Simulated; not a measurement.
# CrBr3Cl: one candidate of a structure search

Where does this trial cell of CrBr3Cl go when cell and atoms are let free?

Program: an electronic-structure code. Level of theory: DFT PBE, scalar-relativistic, plane waves, PAW. These are calculated values, not measurements.

## 1. Starting point

Symmetry: Pm-3m, No. 221, cubic system. Conventional cell: a = 5.186 Å, b = 5.186 Å, c = 5.186 Å, α = 90.00°, β = 90.00°, γ = 90.00°. Around Cr (site symmetry m-3m) lie 12 Br at 3.67 Å. Around Br (site symmetry 4/mmm) lie 2 Cl at 2.59 Å and 4 Cr at 3.67 Å and 8 Br at 3.67 Å. Around Cl (site symmetry m-3m) lie 6 Br at 2.59 Å.

As a file:

```
Cr Br Cl
1.0
     5.18626    0.00000    0.00000
     0.00000    5.18626    0.00000
     0.00000    0.00000    5.18626
Cr Br Cl
1 3 1
Direct
  0.00000 0.00000 0.00000
  0.50000 0.50000 0.00000
  0.00000 0.50000 0.50000
  0.50000 0.00000 0.50000
  0.50000 0.50000 0.50000
```

A structure generator made this guess: species swapped into a database cell of Dy3InN (Pm-3m, No. 221), with Br on the Dy sites, Cr on the In sites and Cl on the N sites. Lengths come from tabulated atomic sizes and are only a guess.

## 2. The guess as it stands, on a coarse mesh

The input, input.yaml:

```yaml
crystal:
  lattice:
    - [5.186256, 0.0, 0.0]
    - [0.0, 5.186256, 0.0]
    - [0.0, 0.0, 5.186256]
  atoms:
    - { symbol: Cr, position: [0.0, 0.0, 0.0], spin: 3.0 }
    - { symbol: Br, position: [0.5, 0.5, 0.0] }
    - { symbol: Br, position: [0.0, 0.5, 0.5] }
    - { symbol: Br, position: [0.5, 0.0, 0.5] }
    - { symbol: Cl, position: [0.5, 0.5, 0.5] }
basis:
  ecutwfc: 420
kpoints:
  mp_grid: { grid: [4, 4, 4] }
hamiltonian:
  xc: pbe
scf:
  occupations: { method: gaussian, width: 0.1 }
  lower_state_search: "off"
output:
  forces: true
  stress: true
  eigenvalues: true
  populations: true
magnetization:
  spin_polarized: true
```

Launch:

```
$ dft run input.yaml --threads 1 --pin off --max-ram 2048MiB --backend cpu --events-out ev --progress --plain --runs-dir out
```

Log, shortened:

```text
Warning: RAYON_NUM_THREADS=1 ignored (pool sized by the plan → 1); use --threads N
[...]
Pseudopotentials: kind: paw
Pseudopotential: Cr, paw, valence charge 14, recommended cutoff 420 eV (normal), Cr.paw
Pseudopotential: Br, paw, valence charge 7, recommended cutoff 420 eV (normal), Br.paw
Pseudopotential: Cl, paw, valence charge 7, recommended cutoff 420 eV (normal), Cl.paw
Functional definition: PBE
[...]
Crystal: 5 atoms, lattice volume = 139.496 Å³
Basis set: ecut = 420 eV, 2777 PW (Γ), exchange–correlation on 72×72×72 points (8 copies of the dense FFT grid, shifted against one another)
Bands: 28, of which v1, the nominal top of the filled ones, is band 21 counted from 1 (20 counted from 0)
Symmetry: 48 space group operations
[...]
  atom   2  Br     0.00000000    -0.00000000    -0.00000000
  atom   3  Br     0.00000000     0.00000000     0.00000000
  atom   4  Br     0.00000000    -0.00000000     0.00000000
  atom   5  Cl     0.00000000     0.00000000     0.00000000
[...]
--- Stress (GPa, compression-positive) ---
        3.927354       0.000000       0.000000
       -0.000000       3.927354       0.000000
        0.000000       0.000000       3.927354
  P = ⅓ Tr σ = 3.9274 GPa (39.274 kbar)
--- Band table (eV; the first three rows and the last of 20) ---
[... band rows left out ...]
[...]
--- Löwdin populations: 5 sites ---
  site symbol       q [e]    m [muB]
     0     Cr     13.2344     4.8207
     1     Br      7.2341    -0.2790
     2     Br      7.2341    -0.2790
     3     Br      7.2341    -0.2790
     4     Cl      6.8518    -0.4930
  spilling = 0.005039 (of n_electrons = 42.000000)
```

Run time: 7.5 s. Hardware: 1 thread of Arm Neoverse V2, shared host; peak memory 0.39 GiB.

Site by site:

```tsv
atom	moment in the atom's sphere (μB)	Löwdin electrons
Cr1	4.64	13.23
Br2	-0.21	7.23
Br3	-0.21	7.23
Br4	-0.21	7.23
Cl5	-0.48	6.85
```

The Löwdin counts miss 0.21 of the 42 electrons, which the atomic orbitals do not span, so they are no charges.

Read-out: pressure 3.9 GPa, largest force 0.00 eV/Å, gap on this mesh none (metal). The relaxation goes to the converged mesh at once.

## 3. Final relaxation

The input, input.yaml:

```yaml
crystal:
  lattice:
    - [5.186256, 0.0, 0.0]
    - [0.0, 5.186256, 0.0]
    - [0.0, 0.0, 5.186256]
  atoms:
    - { symbol: Cr, position: [0.0, 0.0, 0.0], spin: 5.1 }
    - { symbol: Br, position: [0.5, 0.5, 0.0], spin: -0.23 }
    - { symbol: Br, position: [0.0, 0.5, 0.5], spin: -0.23 }
    - { symbol: Br, position: [0.5, 0.0, 0.5], spin: -0.23 }
    - { symbol: Cl, position: [0.5, 0.5, 0.5], spin: -0.53 }
basis:
  ecutwfc: 420
kpoints:
  mp_grid: { grid: [8, 8, 8] }
hamiltonian:
  xc: pbe
scf:
  occupations: { method: gaussian, width: 0.1 }
output:
  forces: true
  stress: true
  eigenvalues: true
  populations: true
  write_density: true
  write_potential: true
  elf: true
  volumetric_format: npy
magnetization:
  spin_polarized: true
relax:
  adjacent_minimum: "off"
  f_tol: 0.01
  max_steps: 80
  cell: { stress_tol: 0.05 }
```

Launch:

```
$ dft run input.yaml --threads 1 --pin off --max-ram 2048MiB --backend cpu --events-out ev --progress --plain --runs-dir out
```

Log:

```text
Warning: RAYON_NUM_THREADS=1 ignored (pool sized by the plan → 1); use --threads N
Engine: dft, aarch64-unknown-linux-gnu
[... 5 set-up lines as earlier in the session ...]
  parameter kappa = 0.804
  parameter beta = 0.06672455060314922
  exchange = pbe_x(kappa = kappa, mu = beta*pi^2/3)
  correlation = pbe_c(beta = beta)
Crystal: 5 atoms, lattice volume = 139.496 Å³
Basis set: ecut = 420 eV, 2777 PW (Γ), exchange–correlation on 72×72×72 points (8 copies of the dense FFT grid, shifted against one another)
Bands: 30, of which v1, the nominal top of the filled ones, is band 21 counted from 1 (20 counted from 0)
[... 1 set-up line as earlier in the session ...]
Space group: Pm-3m (ITA 221), of the structure as read, at distance tolerance 5.2e-5 Å
Magnetic group: BNS 221.92 (UNI 1594), of the structure as read, at distance tolerance 5.2e-5 Å
k-points: 35 of 512
Non-local potential: Cr, projectors of the file, l = 0: 3, l = 1: 2, l = 2: 3, l = 3: 1
Non-local potential: Br, projectors of the file, l = 0: 2, l = 1: 2, l = 2: 2
Non-local potential: Cl, projectors of the file, l = 0: 2, l = 1: 2, l = 2: 2
PAW form: soft (Blöchl's): semilocal exchange-correlation on the pseudo side does not see the compensation charge
PAW one-centre angular grid: Cr, 590 points (default); XC on 64 Gauss nodes
PAW one-centre angular grid: Br, 110 points (default); XC on 64 Gauss nodes
PAW one-centre angular grid: Cl, 110 points (default); XC on 64 Gauss nodes
Initial density: superposition of atomic densities (chi_scale 0.1, normalization cell, long waves kept (reshape's long-wave potential 0.10 eV rms))
Starting moments: Σ|m| = 6.32 μB on 5 of 5 sites
Initial wavefunctions: pseudopotential atomic-orbital guess
Functional: x = pbe(κ = 0.804, μ = 0.2195149727645171), c = pbe(β = 0.06672455060314922)
SCF iter   1: F=—  HF=-12807.008040 eV  |F-HF|=—  |Δ(HF+E_count)|=         —  Δρ=5.72e-2 (↑5.72e-2 ↓2.95e-2)  dr2=1.65e1  dr2_m=5.89e-1  M=5.382 μB ∫|m|=5.629 μB  β_m=0.30  ethr=3.10e-3  ⟨swp⟩=6.8  Hψ=9666  notcnv=0  defer=3
Mixer restart at iter 1: flushing history
preconditioner: auto → Kerker (q_TF=auto, 2.234 Å⁻¹)  [metal: Δε(μ)=0.065 eV  Ē_g=8.586 eV  σ=0.100 eV  W_gap=0.35  n_scr=26 (ndim 8)  ℏωp=18.3 eV  f_vac=0.002  D(μ)=4.01/eV (n_scr^D=26)]
spin=Collinear: Kerker preconditioning applied to the charge; magnetization (m = ρ↑ − ρ↓) channel mixes plain (no charge-response kernel on spin).
SCF iter   2: F=—  HF=-12805.022295 eV  |F-HF|=—  |Δ(HF+E_count)|=    1.99e0  Δρ=2.64e-2 (↑2.64e-2 ↓1.74e-2)  dr2=6.50e0  dr2_m=9.68e-2  M=5.002 μB ∫|m|=5.750 μB  β_m=0.45  ethr=3.10e-3  ⟨swp⟩=3.0  Hψ=5010  notcnv=0  defer=90
SCF iter   3: F=—  HF=-12803.727870 eV  |F-HF|=—  |Δ(HF+E_count)|=    1.29e0  Δρ=8.20e-3 (↑8.20e-3 ↓7.73e-3)  dr2=9.25e-1  dr2_m=1.94e-2  M=4.481 μB ∫|m|=5.731 μB  β_m=0.62  ethr=3.10e-3  ⟨swp⟩=3.2  Hψ=4318  notcnv=0  defer=92
SCF iter   4: F=—  HF=-12803.548419 eV  |F-HF|=—  |Δ(HF+E_count)|=   1.79e-1  Δρ=1.11e-2 (↑1.11e-2 ↓3.20e-3)  dr2=2.03e-1  dr2_m=3.65e-2  M=4.255 μB ∫|m|=5.432 μB  β_m=0.81  ethr=2.20e-3  ⟨swp⟩=2.9  Hψ=3906  notcnv=0  defer=155
SCF iter   5: F=—  HF=-12803.698052 eV  |F-HF|=—  |Δ(HF+E_count)|=         —  Δρ=1.88e-3 (↑1.88e-3 ↓1.41e-3)  dr2=8.44e-3  dr2_m=1.96e-3  M=4.266 μB ∫|m|=5.390 μB  β_m=0.81  ethr=4.84e-4  ⟨swp⟩=2.5  Hψ=4300  notcnv=0  defer=157
Mixer restart at iter 5: flushing history
SCF iter   6: F=—  HF=-12803.705753 eV  |F-HF|=—  |Δ(HF+E_count)|=   7.70e-3  Δρ=8.19e-4 (↑8.19e-4 ↓5.67e-4)  dr2=5.04e-3  dr2_m=6.22e-5  M=4.262 μB ∫|m|=5.366 μB  β_m=0.90  ethr=2.01e-5  ⟨swp⟩=2.5  Hψ=3872  notcnv=0  defer=157
SCF iter   7: F=—  HF=-12803.706680 eV  |F-HF|=—  |Δ(HF+E_count)|=   9.27e-4  Δρ=1.76e-3 (↑1.76e-3 ↓3.21e-4)  dr2=3.59e-3  dr2_m=1.02e-3  M=4.263 μB ∫|m|=5.404 μB  β_m=0.76  ethr=1.20e-5  ⟨swp⟩=2.3  Hψ=3683  notcnv=0  defer=157
SCF iter   8: F=—  HF=-12803.707106 eV  |F-HF|=—  |Δ(HF+E_count)|=   4.26e-4  Δρ=5.34e-4 (↑5.34e-4 ↓1.48e-4)  dr2=7.09e-4  dr2_m=7.83e-5  M=4.262 μB ∫|m|=5.400 μB  β_m=0.88  ethr=8.54e-6  ⟨swp⟩=2.0  Hψ=3752  notcnv=0  defer=157
SCF iter   9: F=—  HF=-12803.707437 eV  |F-HF|=—  |Δ(HF+E_count)|=   3.31e-4  Δρ=1.86e-4 (↑1.86e-4 ↓5.95e-5)  dr2=1.46e-4  dr2_m=7.53e-6  M=4.262 μB ∫|m|=5.400 μB  β_m=0.94  ethr=1.69e-6  ⟨swp⟩=2.1  Hψ=2434  notcnv=0  defer=157
SCF iter  10: F=—  HF=-12803.707456 eV  |F-HF|=—  |Δ(HF+E_count)|=   1.88e-5  Δρ=1.46e-4 (↑1.46e-4 ↓2.35e-5)  dr2=3.72e-5  dr2_m=6.76e-6  M=4.262 μB ∫|m|=5.393 μB  β_m=0.97  ethr=3.48e-7  ⟨swp⟩=2.3  Hψ=2766  notcnv=0  defer=157
SCF iter  11: F=—  HF=-12803.707436 eV  |F-HF|=—  |Δ(HF+E_count)|=   2.00e-5  Δρ=3.21e-5 (↑3.21e-5 ↓1.00e-5)  dr2=2.45e-6  dr2_m=2.69e-7  M=4.262 μB ∫|m|=5.394 μB  β_m=0.99  ethr=8.86e-8  ⟨swp⟩=1.5  Hψ=2276  notcnv=0  defer=157
SCF iter  12: F=—  HF=-12803.707437 eV  |F-HF|=—  |Δ(HF+E_count)|=   1.17e-6  Δρ=1.04e-5 (↑1.04e-5 ↓2.46e-6)  dr2=4.42e-7  dr2_m=2.92e-8  M=4.262 μB ∫|m|=5.395 μB  β_m=0.99  ethr=5.82e-9  ⟨swp⟩=2.0  Hψ=3122  notcnv=0  defer=157
SCF iter  13: F=—  HF=-12803.707437 eV  |F-HF|=—  |Δ(HF+E_count)|=   9.56e-8  Δρ=1.59e-6 (↑1.59e-6 ↓8.21e-7)  dr2=1.63e-8  dr2_m=4.13e-10  M=4.262 μB ∫|m|=5.395 μB  β_m=1.00  ethr=1.05e-9  ⟨swp⟩=2.0  Hψ=2469  notcnv=0  defer=157
SCF iter  14: F=-12803.707437 eV  HF=-12803.707437 eV  |F-HF|=4.12e-8  |Δ(HF+E_count)|=   1.30e-8  Δρ=4.00e-6 (↑4.00e-6 ↓2.84e-7)  dr2=4.57e-8  dr2_m=4.98e-9  M=4.262 μB ∫|m|=5.395 μB  ethr=3.88e-11  ⟨swp⟩=13.9  Hψ=15316  notcnv=0
SCF 1 converged in 14 iterations: F = -12803.707437 eV  dr2 = 4.57e-8
relax step   1: F+E_penalty+E_count = -12803.70743730 eV  Δ(F+E_penalty+E_count) = +0.000e0 eV  max|allowed force component| = 5.259e-29 eV/Å  Δτ_max = 0.0000 Å  P = +3.205 GPa  Ω = 139.496 Å³  (14 SCF iters, dr2 threshold 1.00e-7 eV, accepted)
[... 21 lines left out ...]
relax step   2: F+E_penalty+E_count = -12803.83528019 eV  Δ(F+E_penalty+E_count) = -1.278e-1 eV  max|allowed force component| = 6.008e-30 eV/Å  Δτ_max = 0.0000 Å  P = +0.865 GPa  Ω = 150.026 Å³  energy of the carried Pulay correction = -1.041e-3 eV  (11 SCF iters, dr2 threshold 5.00e-7 eV, accepted)
[... 18 lines left out ...]
relax step   3: F+E_penalty+E_count = -12803.84808167 eV  Δ(F+E_penalty+E_count) = -1.280e-2 eV  max|allowed force component| = 1.128e-29 eV/Å  Δτ_max = 0.0000 Å  P = +0.135 GPa  Ω = 154.334 Å³  energy of the carried Pulay correction = -1.445e-3 eV  (11 SCF iters, dr2 threshold 5.00e-7 eV, accepted)
[... 14 lines left out ...]
relax step   4: F+E_penalty+E_count = -12803.84837219 eV  Δ(F+E_penalty+E_count) = -2.905e-4 eV  max|allowed force component| = 4.299e-30 eV/Å  Δτ_max = 0.0000 Å  P = +0.007 GPa  Ω = 155.161 Å³  energy of the carried Pulay correction = -1.521e-3 eV  (9 SCF iters, dr2 threshold 4.59e-8 eV, accepted)
[... 22 lines left out ...]
relax step   5: F+E_penalty+E_count = -12803.85035937 eV  Δ(F+E_penalty+E_count) = -1.987e-3 eV  max|allowed force component| = 4.681e-30 eV/Å  Δτ_max = 0.0000 Å  P = +0.025 GPa  Ω = 155.161 Å³  stress off target by 2.50e-2 GPa  SCF on the basis re-selected at this cell (its energy is not comparable with the rows above)  (17 SCF iters)
basis re-selected at this cell: Δ(F+E_penalty+E_count) = -1.987e-3 eV, ΔP = +0.018 GPa vs the last step (what re-selecting the basis moved, of the pressure what is left beyond the Pulay correction that the steps carried, after the strain that the cell walked since its last selection, with what the two solves' SCF thresholds leave and, on support functions, any second-order correction that the steps lacked; it is no measure of the basis error at this ecutwfc). This SCF's stress stands 2.50e-2 GPa from its target on what of the cell is left free (relax.cell.stress_tol is 5.00e-2 GPa) and its largest allowed force component is 4.68e-30 eV/Å (relax.f_tol is 1.00e-2 eV/Å): within both
SCF converged after 17 iterations
Magnetization: 4.2651 μB (23.1325 up, 18.8675 down)
Absolute magnetization: 5.3846 μB (∫|ρ↑−ρ↓|, with the PAW one-centre terms)
Spin contamination: 0.5248 ħ² per cell (⟨S²⟩ above its minimum at these occupations)
Per-site moments (μB) at R_I (Å): [(4.656928999690089, 1.567362918025378), (-0.09523627527893319, 1.1082929479160797), (-0.0952362752789332, 1.1082929479160797), (-0.0952362752789334, 1.1082929479160797), (-0.1838283403507756, 1.1082929479160797)]
Free energy (F): -12803.850359 eV
Harris-Foulkes:  -12803.850359 eV  (|F-HF|=3.64e-12)
Internal energy: -12803.817735 eV  (E = F + TS)
E sigma→0 (E₀):  -12803.834047 eV
Entropy (-TS):   -0.032624 eV (-6.525 meV/atom)
Fermi energy:    3.392838 eV
--- Per-component energies (eV) ---
  E_band       = -419.491551
  E_kinetic    = 899.183905
  E_local      = -3178.449854  (includes V_loc(G=0)·N_el)
  E_nonlocal   = 330.881460
  E_hartree    = 1206.902127
  E_xc         = -1030.894549
  E_vxc        = -598.476877  (∫ρ·V_xc dr)
  E_paw        = -8604.424919  (= ΣΔE_a)
  E_vpaw       = -286.434897  (= ΣTr[D̂ρ^β])
  E_aug_tail   = 0.000513  (compensation charges beyond the density's cutoff)
  E_ewald      = -2427.016417
  E_smearing   = -0.032624  (= −TS)
  E_closure    = -0.000000  (closes the sum)
  Σ components = -12803.850359   (vs F -12803.850359, Δ=0.00e0)
--- Forces (eV/Å), atoms counted from 1 ---
  atom   1  Cr     0.00000000    -0.00000000    -0.00000000
  atom   2  Br     0.00000000    -0.00000000     0.00000000
  atom   3  Br     0.00000000    -0.00000000     0.00000000
  atom   4  Br     0.00000000     0.00000000     0.00000000
  atom   5  Cl     0.00000000     0.00000000     0.00000000
  max |Σ_I F_I| component: 1.60e-29 eV/Å
--- Stress (GPa, compression-positive) ---
        0.025014       0.000000      -0.000000
        0.000000       0.025014      -0.000000
       -0.000000      -0.000000       0.025014
  P = ⅓ Tr σ = 0.0250 GPa (0.250 kbar)
--- Band table (eV; the first three rows and the last of 70) ---
  k-point 0 ↑: bands = ["-68.2156", "-39.6690", "-39.6690", "-39.6690", "-13.2980", "-10.6478", "-10.6478", "-9.9046", "-2.6049", "-2.6049", "-2.6049", "1.4846", "1.4846", "1.4846", "1.6446", "1.6446", "1.6446", "3.0357", "3.0357", "3.1224", "3.1224", "3.1224", "3.3375", "4.8194", "4.8194", "4.8194", "9.6928", "9.6928", "9.6928", "9.7118"]
[... 3 lines left out ...]
--- Relaxed structure (4 steps of the walk, 4 accepted, 1 SCFs on fresh bases) ---
  F+E_penalty+E_count = -12803.85035937 eV   max|allowed force component| = 4.681e-30 eV/Å   (the final SCF, on the basis selected at the relaxed cell)
  cell:  # Å, volume = 155.1607 Å³
    - [5.37354156565372, 3.851859888774472e-34, 7.703719777548943e-34]
    - [-1.6691392851356043e-33, 5.37354156565372, 0.0]
    - [7.703719777548943e-34, 0.0, 5.37354156565372]
  atoms:
    - { symbol: Cr, position: [1.8716173902160657e-33, 1.7824927525874203e-34, 1.931033815302238e-34] }
    - { symbol: Br, position: [0.5, 0.5, -2.0300611904456055e-34] }
    - { symbol: Br, position: [-3.069848629454128e-34, 0.5, 0.5] }
    - { symbol: Br, position: [0.5, -3.1688760045981925e-34, 0.5] }
    - { symbol: Cl, position: [0.5, 0.5, 0.5] }
--- Löwdin populations: 5 sites ---
  site symbol       q [e]    m [muB]
     0     Cr     13.1608     4.7927
     1     Br      7.2553    -0.1231
     2     Br      7.2553    -0.1231
     3     Br      7.2553    -0.1231
     4     Cl      6.8929    -0.1851
  spilling = 0.004295 (of n_electrons = 42.000000)
```

Wall time 1.9 min (1 thread of Arm Neoverse V2, shared host); peak memory 0.56 GiB.

Relaxation path:

| step | energy from step 1 (eV/cell) | largest force component (eV/Å) | pressure (GPa) | volume (Å³) |
| --- | --- | --- | --- | --- |
| 1 | 0.0000 | 0.0000 | 3.20 | 139.50 |
| 2 | -0.1278 | 0.0000 | 0.87 | 150.03 |
| 3 | -0.1406 | 0.0000 | 0.14 | 154.33 |
| 4 | -0.1409 | 0.0000 | 0.01 | 155.16 |
| 5 | -0.1429 | 0.0000 | 0.03 | 155.16 |

Step 1 is the start. Step 5 repeats the geometry before it on a plane-wave basis chosen anew for that cell, so its energy need not be comparable with the rows above.

|  | before | after | change |
| --- | --- | --- | --- |
| a (Å) | 5.186 | 5.374 | +3.6 % |
| b (Å) | 5.186 | 5.374 | +3.6 % |
| c (Å) | 5.186 | 5.374 | +3.6 % |
| volume (Å³/atom) | 27.90 | 31.03 | +11.2 % |
| shortest distance (Å) | 2.593 | 2.687 | +3.6 % |
| space group (0.01 Å) | Pm-3m | Pm-3m | same |

Forces and stress were held to the start's 48 operations: a distortion of lower symmetry was not tested.

Site by site:

```tsv
atom	moment in the atom's sphere (μB)	Löwdin electrons
Cr1	4.66	13.16
Br2	-0.10	7.26
Br3	-0.10	7.26
Br4	-0.10	7.26
Cl5	-0.18	6.89
```

The Löwdin counts miss 0.18 of the 42 electrons, which the atomic orbitals do not span, so they are no charges.

Density in a lattice plane of the grid's cell (edges 5.37 and 5.37 Å, at 0.500 of the third edge), which holds Br and Cl.

Values in e/Å³, 12 rows by 12 columns:
```
0.01 0.02 0.04 0.15 0.57 1.09 0.85 1.09 0.57 0.15 0.04 0.02
0.04 0.04 0.04 0.08 0.23 0.55 0.72 0.55 0.23 0.08 0.04 0.04
0.19 0.15 0.08 0.06 0.11 0.23 0.31 0.23 0.11 0.06 0.08 0.15
0.81 0.57 0.23 0.11 0.19 0.51 0.76 0.51 0.19 0.11 0.23 0.57
0.99 1.09 0.55 0.23 0.51 1.50 1.65 1.50 0.51 0.23 0.55 1.09
0.18 0.85 0.72 0.31 0.76 1.65 0.30 1.65 0.76 0.31 0.72 0.85
0.99 1.09 0.55 0.23 0.51 1.50 1.65 1.50 0.51 0.23 0.55 1.09
0.81 0.57 0.23 0.11 0.19 0.51 0.76 0.51 0.19 0.11 0.23 0.57
0.19 0.15 0.08 0.06 0.11 0.23 0.31 0.23 0.11 0.06 0.08 0.15
0.04 0.04 0.04 0.08 0.23 0.55 0.72 0.55 0.23 0.08 0.04 0.04
0.01 0.02 0.04 0.15 0.57 1.09 0.85 1.09 0.57 0.15 0.04 0.02
0.01 0.01 0.04 0.19 0.81 0.99 0.18 0.99 0.81 0.19 0.04 0.01
```
Columns run along the first of these edges and rows up along the second, over one cell in 12 and 12 even steps from the bottom left corner. Atoms in the plane (fractional): Br at (0.50, 1.00), Br at (1.00, 0.50), Cl at (0.50, 0.50).

ELF in the same plane.

Ten even steps from ' ' (0.00) to '@' (0.90):
```
        ::++##@@@@@@++..  ..++@@@@@@##++::      
        ..--**%%@@@@%%**==**%%@@@@%%**--..      
....      ..--++##%%%%%%%%%%%%%%##++--..      ..
++==--..      ::--==++******++==--::      ..--==
%%%%##==::      ....::------::....      ::==##%%
@@@@@@##==..    ..--==++**++==--..    ..==##@@@@
@@@@@@%%**--..::==##%%@@@@@@%%##==::..--**%%@@@@
**##%%@@##==::--##@@@@@@@@@@@@@@##--::==##@@%%##
  ..==%%%%++--++%%@@@@##**##@@@@%%++--++%%%%==..
    ::##%%++--++@@@@%%++==++%%@@@@++--++%%##::  
  ..==%%%%++--++%%@@@@##**##@@@@%%++--++%%%%==..
**##%%@@##==::--##@@@@@@@@@@@@@@##--::==##@@%%##
@@@@@@%%**--..::==##%%@@@@@@%%##==::..--**%%@@@@
@@@@@@##==..    ..--==++**++==--..    ..==##@@@@
%%%%##==::      ....::------::....      ::==##%%
++==--..      ::--==++******++==--::      ..--==
....      ..--++##%%%%%%%%%%%%%%##++--..      ..
        ..--**%%@@@@%%**==**%%@@@@%%**--..      
        ::++##@@@@@@++..  ..++@@@@@@##++::      
        ::**%%@@@@@@==      ==@@@@@@%%**::      
```
Columns run along the first of these edges and rows up along the second, over one cell in 24 and 20 even steps from the bottom left corner. Atoms in the plane (fractional): Br at (0.50, 1.00), Br at (1.00, 0.50), Cl at (0.50, 0.50).

Both are smooth fields of the valence electrons: close to the nuclei they are not physical.

Spin density (up less down) in a lattice plane of the grid's cell (edges 5.37 and 5.37 Å, at 0.500 of the third edge), which holds Br and Cl.

Values in e/Å³, 12 rows by 12 columns:
```
 0.00  0.00  0.00  0.00 -0.01 -0.03 -0.05 -0.03 -0.01  0.00  0.00  0.00
 0.00  0.00  0.00  0.00 -0.01 -0.02 -0.03 -0.02 -0.01  0.00  0.00  0.00
 0.00  0.00  0.00  0.00  0.00  0.00 -0.01  0.00  0.00  0.00  0.00  0.00
 0.00 -0.01 -0.01  0.00  0.00 -0.01 -0.02 -0.01  0.00  0.00 -0.01 -0.01
 0.00 -0.03 -0.02  0.00 -0.01 -0.05 -0.06 -0.05 -0.01  0.00 -0.02 -0.03
 0.01 -0.05 -0.03 -0.01 -0.02 -0.06 -0.02 -0.06 -0.02 -0.01 -0.03 -0.05
 0.00 -0.03 -0.02  0.00 -0.01 -0.05 -0.06 -0.05 -0.01  0.00 -0.02 -0.03
 0.00 -0.01 -0.01  0.00  0.00 -0.01 -0.02 -0.01  0.00  0.00 -0.01 -0.01
 0.00  0.00  0.00  0.00  0.00  0.00 -0.01  0.00  0.00  0.00  0.00  0.00
 0.00  0.00  0.00  0.00 -0.01 -0.02 -0.03 -0.02 -0.01  0.00  0.00  0.00
 0.00  0.00  0.00  0.00 -0.01 -0.03 -0.05 -0.03 -0.01  0.00  0.00  0.00
 0.00  0.00  0.00  0.00  0.00  0.00  0.01  0.00  0.00  0.00  0.00  0.00
```
Columns run along the first of these edges and rows up along the second, over one cell in 12 and 12 even steps from the bottom left corner. Atoms in the plane (fractional): Br at (0.50, 1.00), Br at (1.00, 0.50), Cl at (0.50, 0.50).

Maxima of ELF outside the ion cores: 0.91 beside Br, off the lines to its neighbours, 0.9 Å from Br; 0.86 in the shell around Cl, 0.7 Å from Cl.

(Continued in part 2 of 3.)
